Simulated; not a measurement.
# Ge2W (I4/mmm): further runs

One crystal, Ge2W, is run at these levels: r2SCAN, r2SCAN+U; tasks: relaxation of cell and atoms.

Everything below comes from runs of the program. Logs are shortened: lines on timing, memory, paths and dates and some standing lists are left out, and cuts for length are marked.

**1. The crystal as given**

The structure is tetragonal, space group I4/mmm (No. 139). Conventional cell: a = 3.320 Å, b = 3.320 Å, c = 8.192 Å, α = 90.00°, β = 90.00°, γ = 90.00°. Around W (site symmetry 4/mmm) lie 10 Ge at 2.72 to 2.73 Å. Ge (site symmetry 4mm) is surrounded by 5 Ge at 2.72 to 2.73 Å and 5 W at 2.72 to 2.73 Å.

**2. Relaxation of cell and atoms, r2SCAN, target pressure 30 GPa, at which the enthalpy is minimised**

input.yaml

```yaml
crystal:
  lattice:
    - [-1.66, 1.66, 4.096]
    - [1.66, -1.66, 4.096]
    - [1.66, 1.66, -4.096]
  atoms:
    - { symbol: W, position: [0.0, 0.0, 0.0] }
    - { symbol: Ge, position: [0.6667, 0.6667, 0.0] }
    - { symbol: Ge, position: [0.3333, 0.3333, 0.0] }
hamiltonian:
  xc: r2scan
  pseudopotentials: { kind: paw }
kpoints:
  mp_grid: { grid: [11, 11, 11] }
scf:
  occupations: { method: fermi_dirac, width: 0.05 }
output:
  forces: true
  stress: true
  eigenvalues: true
  write_density: true
  write_potential: true
  elf: true
  volumetric_format: npy
relax:
  f_tol: 0.01
  max_steps: 40
  cell: { stress_tol: 0.05, p_target: 30.0 }
```

Potentials or basis: built-in PAW.

Launch:

```sh
$ dft run input.yaml --threads 2 --pin off --max-ram 5632MiB --backend cpu --events-out ev --progress --plain --runs-dir out
```

Output:

```text
Warning: RAYON_NUM_THREADS=2 ignored (pool sized by the plan → 2); use --threads N
Engine: dft, x86_64-unknown-linux-gnu
Pseudopotentials: kind: paw
Pseudopotential: W, paw, valence charge 14, recommended cutoff 500 eV (meta_gga), W.paw
Pseudopotential: Ge, paw, valence charge 14, recommended cutoff 500 eV (meta_gga), Ge.paw
Functional definition: r2SCAN
  parameter k0 = 0.174
  parameter k1 = 0.065
  parameter a1 = 4.9479
  exchange = r2scan_x(k0 = k0, k1 = k1, a1 = a1)
  correlation = r2scan_c
Crystal: 3 atoms, lattice volume = 45.148 Å³
Basis set: ecut = 500 eV, 1139 PW (Γ), exchange–correlation on 144×144×144 points (64 copies of the dense FFT grid, shifted against one another)
Bands: 26, of which v1, the nominal top of the filled ones, is band 21 counted from 1 (20 counted from 0)
Symmetry: 16 space group operations
Space group: I4/mmm (ITA 139), of the structure as read, at distance tolerance 3.6e-5 Å
k-points: 126 of 1331
Non-local potential: W, projectors of the file, l = 0: 3, l = 1: 2, l = 2: 2, l = 3: 1
Non-local potential: Ge, projectors of the file, l = 0: 2, l = 1: 2, l = 2: 3, l = 3: 1
PAW form: soft (Blöchl's): semilocal exchange-correlation on the pseudo side does not see the compensation charge
PAW frozen core: W, regenerated for the run's functional (the file was generated under x = pbe(κ = 0.804, μ = 0.2195149727645171), c = pbe(β = 0.06672455060314922))
PAW frozen core: Ge, regenerated for the run's functional (the file was generated under x = pbe(κ = 0.804, μ = 0.2195149727645171), c = pbe(β = 0.06672455060314922))
PAW one-centre angular grid: W, 590 points (default); XC on 160 Gauss nodes
PAW one-centre angular grid: Ge, 590 points (default); XC on 160 Gauss nodes
Initial density: superposition of atomic densities (neutral atoms: chi_scale 0, normalization atom), corrected by the library's trained network
Initial wavefunctions: pseudopotential atomic-orbital guess
Functional: x = r2scan, c = r2scan; τ floored in thin density (d = 2e-4 eV/Å³)
SCF iter   1: F=—  HF=-19002.653852 eV  |F-HF|=—  |Δ(HF+E_count)|=         —  Δρ=9.01e-3  dr2=1.84e-2  dr2_τ=4.76e-2  ethr=1.77e-3  ⟨swp⟩=5.9  Hψ=15155  notcnv=0
preconditioner: auto → Kerker (q_TF=auto, 2.696 Å⁻¹)  [metal: Δε(μ)=0.077 eV  Ē_g=20.767 eV  σ=0.050 eV  W_gap=0.33  n_scr=14 (ndim 8)  ℏωp=32.2 eV  f_vac=0.000  D(μ)=0.73/eV (n_scr^D=2)]
SCF iter   2: F=—  HF=-19002.706613 eV  |F-HF|=—  |Δ(HF+E_count)|=   5.28e-2  Δρ=3.86e-3  dr2=2.90e-3  dr2_τ=1.79e-4  ethr=4.38e-5  ⟨swp⟩=2.0  Hψ=6999  notcnv=0  defer=57
SCF iter   3: F=—  HF=-19002.707485 eV  |F-HF|=—  |Δ(HF+E_count)|=   8.72e-4  Δρ=1.75e-3  dr2=4.34e-4  dr2_τ=2.79e-5  ethr=6.91e-6  ⟨swp⟩=2.0  Hψ=3804  notcnv=0  defer=57
SCF iter   4: F=—  HF=-19002.707819 eV  |F-HF|=—  |Δ(HF+E_count)|=   3.33e-4  Δρ=4.36e-4  dr2=4.27e-5  dr2_τ=8.44e-6  ethr=1.03e-6  ⟨swp⟩=3.0  Hψ=5761  notcnv=0  defer=57
SCF iter   5: F=—  HF=-19002.707876 eV  |F-HF|=—  |Δ(HF+E_count)|=   5.75e-5  Δρ=1.11e-4  dr2=3.90e-6  dr2_τ=1.20e-7  ethr=1.02e-7  ⟨swp⟩=2.0  Hψ=5590  notcnv=0  defer=57
SCF iter   6: F=—  HF=-19002.707881 eV  |F-HF|=—  |Δ(HF+E_count)|=   4.89e-6  Δρ=2.22e-5  dr2=4.23e-7  dr2_τ=1.16e-8  ethr=9.28e-9  ⟨swp⟩=2.0  Hψ=5601  notcnv=0  defer=57
SCF iter   7: F=-19002.707881 eV  HF=-19002.707881 eV  |F-HF|=3.37e-9  |Δ(HF+E_count)|=   9.19e-9  Δρ=5.60e-6  dr2=1.58e-8  dr2_τ=1.98e-9  ethr=2.38e-10  ⟨swp⟩=11.2  Hψ=21220  notcnv=0
SCF 1 converged in 7 iterations: F = -19002.707881 eV  dr2 = 1.58e-8
relax step   1: F+E_penalty+E_count = -19002.70788109 eV  Δ(F+E_penalty+E_count) = +0.000e0 eV  max|allowed force component| = 6.854e-1 eV/Å  Δτ_max = 0.0000 Å  P = -0.559 GPa  Ω = 45.148 Å³  (7 SCF iters, dr2 threshold 1.00e-7 eV, accepted)
Crystal: 3 atoms, lattice volume = 38.960 Å³
Basis set: ecut = 500 eV, 1015 PW (Γ), exchange–correlation on 144×144×144 points (64 copies of the dense FFT grid, shifted against one another)
Initial density: handed on by an earlier stage of this run
Initial wavefunctions: those handed on with the density
iter 1 solved again at ethr=1.98e-4 eV; its pass at ethr=3.10e-3 eV (dr2=8.32e-2 eV) is discarded
SCF iter   1: F=—  HF=-19001.704975 eV  |F-HF|=—  |Δ(HF+E_count)|=         —  Δρ=1.10e-2  dr2=8.29e-2  dr2_τ=5.29e-1  ethr=1.98e-4  ⟨swp⟩=1.1  Hψ=16649  notcnv=0
preconditioner: auto → Kerker (q_TF=auto, 2.763 Å⁻¹)  [metal: Δε(μ)=0.035 eV  Ē_g=21.578 eV  σ=0.050 eV  W_gap=0.17  n_scr=10 (ndim 8)  ℏωp=34.7 eV  f_vac=0.000  D(μ)=0.39/eV (n_scr^D=0)]
[... 33 lines left out ...]
SCF iter   2: F=—  HF=-19002.308970 eV  |F-HF|=—  |Δ(HF+E_count)|=   2.09e-5  Δρ=6.85e-5  dr2=2.30e-6  dr2_τ=1.12e-7  ethr=2.10e-8  ⟨swp⟩=2.0  Hψ=5656  notcnv=0
SCF iter   3: F=—  HF=-19002.308969 eV  |F-HF|=—  |Δ(HF+E_count)|=   3.25e-7  Δρ=2.47e-5  dr2=3.79e-7  dr2_τ=2.92e-8  ethr=5.47e-9  ⟨swp⟩=2.3  Hψ=4012  notcnv=0
SCF iter   4: F=-19002.308969 eV  HF=-19002.308969 eV  |F-HF|=2.74e-9  |Δ(HF+E_count)|=   7.18e-8  Δρ=6.02e-6  dr2=9.41e-9  dr2_τ=3.62e-10  ethr=7.14e-10  ⟨swp⟩=9.7  Hψ=21799  notcnv=0
SCF 5 converged in 4 iterations: F = -19002.308969 eV  dr2 = 9.41e-9
relax step   5: F+E_penalty+E_count = -19002.30896913 eV  Δ(F+E_penalty+E_count) = -5.560e-3 eV  max|allowed force component| = 6.711e-3 eV/Å  Δτ_max = 0.0004 Å  P = +29.996 GPa  Ω = 40.075 Å³  energy of the carried Pulay correction = +2.800e-3 eV  (4 SCF iters, dr2 threshold 3.00e-7 eV, accepted)
Initial wavefunctions: pseudopotential atomic-orbital guess (no wavefunctions were taken with the density)
iter 1 solved again at ethr=1.44e-8 eV; its pass at ethr=3.10e-3 eV (dr2=6.03e-6 eV) is discarded
SCF iter   1: F=—  HF=-19002.306608 eV  |F-HF|=—  |Δ(HF+E_count)|=         —  Δρ=2.38e-4  dr2=2.57e-6  dr2_τ=3.16e-5  ethr=1.44e-8  ⟨swp⟩=3.4  Hψ=23667  notcnv=0
preconditioner: auto → Kerker (q_TF=auto, 2.750 Å⁻¹)  [metal: Δε(μ)=0.048 eV  Ē_g=21.500 eV  σ=0.050 eV  W_gap=0.23  n_scr=10 (ndim 8)  ℏωp=34.2 eV  f_vac=0.000  D(μ)=0.40/eV (n_scr^D=0)]
SCF iter   2: F=—  HF=-19002.306616 eV  |F-HF|=—  |Δ(HF+E_count)|=   7.24e-6  Δρ=1.38e-4  dr2=1.34e-6  dr2_τ=8.71e-7  ethr=6.12e-9  ⟨swp⟩=2.0  Hψ=5372  notcnv=0
SCF iter   3: F=—  HF=-19002.306617 eV  |F-HF|=—  |Δ(HF+E_count)|=   1.18e-6  Δρ=4.04e-5  dr2=1.31e-7  dr2_τ=9.26e-8  ethr=3.19e-9  ⟨swp⟩=2.4  Hψ=5154  notcnv=0
SCF iter   4: F=—  HF=-19002.306617 eV  |F-HF|=—  |Δ(HF+E_count)|=   2.77e-8  Δρ=6.19e-6  dr2=7.18e-9  dr2_τ=1.37e-9  ethr=3.11e-10  ⟨swp⟩=2.0  Hψ=5418  notcnv=0
SCF iter   5: F=—  HF=-19002.306617 eV  |F-HF|=—  |Δ(HF+E_count)|=   4.28e-9  Δρ=8.49e-7  dr2=1.95e-10  dr2_τ=2.09e-11  ethr=1.71e-11  ⟨swp⟩=2.0  Hψ=5416  notcnv=0
SCF iter   6: F=-19002.306617 eV  HF=-19002.306617 eV  |F-HF|=1.46e-11  |Δ(HF+E_count)|=  1.24e-10  Δρ=1.96e-7  dr2=1.01e-11  dr2_τ=4.54e-13  ethr=1.00e-12  ⟨swp⟩=6.1  Hψ=15755  notcnv=0
SCF 6 converged in 6 iterations: F = -19002.306617 eV  dr2 = 1.01e-11
relax step   6: F+E_penalty+E_count = -19002.30661686 eV  Δ(F+E_penalty+E_count) = +2.352e-3 eV  max|allowed force component| = 6.751e-3 eV/Å  Δτ_max = 0.0000 Å  P = +29.969 GPa  Ω = 40.075 Å³  stress off target by 3.46e-2 GPa  SCF on the basis re-selected at this cell (its energy is not comparable with the rows above)  (6 SCF iters)
basis re-selected at this cell: Δ(F+E_penalty+E_count) = +2.352e-3 eV, ΔP = -0.027 GPa vs the last step (what re-selecting the basis moved, of the pressure what is left beyond the Pulay correction that the steps carried, after the strain that the cell walked since its last selection, with what the two solves' SCF thresholds leave and, on support functions, any second-order correction that the steps lacked; it is no measure of the basis error at this ecutwfc). This SCF's stress stands 3.46e-2 GPa from its target on what of the cell is left free (relax.cell.stress_tol is 5.00e-2 GPa) and its largest allowed force component is 6.75e-3 eV/Å (relax.f_tol is 1.00e-2 eV/Å): within both
SCF converged after 6 iterations
Free energy (F): -19002.306617 eV
Harris-Foulkes:  -19002.306617 eV  (|F-HF|=1.46e-11)
Internal energy: -19002.303229 eV  (E = F + TS)
E sigma→0 (E₀):  -19002.304923 eV
Entropy (-TS):   -0.003387 eV (-1.129 meV/atom)
Fermi energy:    20.476546 eV
--- Per-component energies (eV) ---
  E_band       = -125.163323
  E_kinetic    = 689.625334
  E_local      = -4174.806447  (includes V_loc(G=0)·N_el)
  E_nonlocal   = 846.105092
  E_hartree    = 1843.834985
  E_xc         = -394.257078
  E_vxc        = -406.346463  (∫ρ·V_xc dr)
  E_paw        = -12664.543916  (= ΣΔE_a)
  E_vpaw       = -789.172394  (= ΣTr[D̂ρ^β])
  E_aug_tail   = -0.000014  (compensation charges beyond the density's cutoff)
  E_vtau       = 21.761517  (kinetic-family band-sum trace: ∫τ·v_τ [+ j·A + Jᵃ·Aᵃ] dr)
  E_ewald      = -5145.501705
  E_core_change = -2.759480  (= ΣΔE_core)
  E_smearing   = -0.003387  (= −TS)
  E_closure    = 0.000000  (closes the sum)
  Σ components = -19002.306617   (vs F -19002.306617, Δ=0.00e0)
--- Forces (eV/Å), atoms counted from 1 ---
  atom   1  W      0.00000000     0.00000000     0.00000000
  atom   2  Ge     0.00000000     0.00000000    -0.00675123
  atom   3  Ge     0.00000000     0.00000000     0.00675123
  max |Σ_I F_I| component: 5.55e-17 eV/Å
--- Stress (GPa, compression-positive) ---
       29.971344       0.000000       0.000000
        0.000000      29.971344       0.000000
        0.000000       0.000000      29.965351
  P = ⅓ Tr σ = 29.9693 GPa (299.693 kbar)
--- Band table (eV; the first three rows and the last of 126) ---
  k-point 0: bands = ["-55.2833", "-19.0425", "-18.9566", "-18.9566", "-5.3570", "-5.3553", "-5.2938", "-5.2773", "-5.2773", "-5.2406", "-5.2091", "-5.2072", "-5.2072", "-5.1374", "4.3849", "12.8459", "15.4184", "16.9111", "17.2351", "17.2351", "21.2510", "23.4751", "24.3384", "24.3384", "25.3420", "25.3778"]
  k-point 1: bands = ["-55.2817", "-19.0380", "-18.9770", "-18.9746", "-5.3606", "-5.3463", "-5.2990", "-5.2866", "-5.2761", "-5.2301", "-5.2232", "-5.2124", "-5.1906", "-5.1341", "4.6802", "13.1183", "14.7942", "16.6339", "16.9807", "17.9963", "20.0091", "22.8662", "24.3326", "24.5041", "25.3210", "25.4156"]
  k-point 2: bands = ["-55.2775", "-19.0296", "-19.0264", "-19.0227", "-5.3836", "-5.3267", "-5.3011", "-5.3002", "-5.2678", "-5.2309", "-5.2242", "-5.2140", "-5.1766", "-5.1224", "5.5355", "13.7399", "14.0435", "15.3851", "17.2133", "17.9293", "18.5580", "22.7157", "24.6723", "24.7835", "25.0168", "25.3422"]
  k-point 125: bands = ["-55.2823", "-19.0582", "-18.9778", "-18.9547", "-5.4269", "-5.3689", "-5.3474", "-5.3418", "-5.3316", "-5.1974", "-5.1620", "-5.1511", "-5.1473", "-5.1239", "6.8346", "8.0489", "16.2904", "17.6406", "19.1216", "19.5427", "19.7979", "19.8874", "21.6690", "25.2393", "25.3399", "28.2061"]
--- Relaxed structure (5 steps of the walk, 5 accepted, 1 SCFs on fresh bases) ---
  F+E_penalty+E_count = -19002.30661686 eV   max|allowed force component| = 6.751e-3 eV/Å   (the final SCF, on the basis selected at the relaxed cell)
  cell:  # Å, volume = 40.0746 Å³
    - [-1.593929523570404, 1.593929523570404, 3.9434021753358226]
    - [1.593929523570404, -1.593929523570404, 3.9434021753358226]
    - [1.593929523570404, 1.593929523570404, -3.9434021753358226]
  atoms:
    - { symbol: W, position: [-3.3087224502121935e-21, -3.3087224502118764e-21, 5.275278744509466e-34] }
    - { symbol: Ge, position: [0.6645191862205387, 0.6645191862205387, -2.880595866744793e-34] }
    - { symbol: Ge, position: [0.33548081377946126, 0.33548081377946126, -2.9376155555630106e-34] }
```

Wall time 65 s (2 threads of AMD EPYC 7R43 (Zen 3), shared host); peak memory 0.74 GiB.

Results:

```yaml
Free_energy: -19002.3066 eV
Relaxed_volume: 13.36 Å³/atom
Relaxed_cell: a = 4.542 Å, b = 4.542 Å, c = 4.542 Å, α = 138.91°, β = 138.91°, γ = 59.51°
Space_group_after_relaxing_to_0.05_Å: I4/mmm (No. 139)
Energy_change_on_relaxing_the_enthalpy_is_what_falls: +133.8 meV/atom
Ionic_steps: 6
Pressure_after_relaxing: 30.0 GPa
Largest_force_after_relaxing: 0.007 eV/Å
Band_gap_on_the_k_mesh: none (metal or under the smearing width)
```

Forces in eV/Å, atoms in the order of the input:
```
W    0.000  0.000  0.000
Ge   0.000  0.000 -0.007
Ge   0.000  0.000  0.007
```

The path:
```tsv
step	energy change (eV)	largest force (eV/Å)	volume (Å³)
1	0.0000	0.6854	45.15
2	0.6484	0.5181	38.96
3	0.3547	0.0338	40.32
4	0.4045	0.0134	40.05
5	0.3989	0.0067	40.07
6	0.4013	0.0068	40.07
```

Final structure:
```
CELL_PARAMETERS angstrom
-1.59393 1.59393 3.94340
1.59393 -1.59393 3.94340
1.59393 1.59393 -3.94340
ATOMIC_POSITIONS crystal
W 0.00000 0.00000 0.00000
Ge 0.66452 0.66452 0.00000
Ge 0.33548 0.33548 0.00000
```

Caveat: the plane-wave basis is chosen anew once the cell has moved, so the energies of steps on either side of that aren't comparable; the PAW data sets come from PBE, with cores solved anew for the run's functional, which leaves a small shift of forces and pressure. Spin-orbit coupling is left out, which matters for the levels of W.

[end of part 1 of 2]
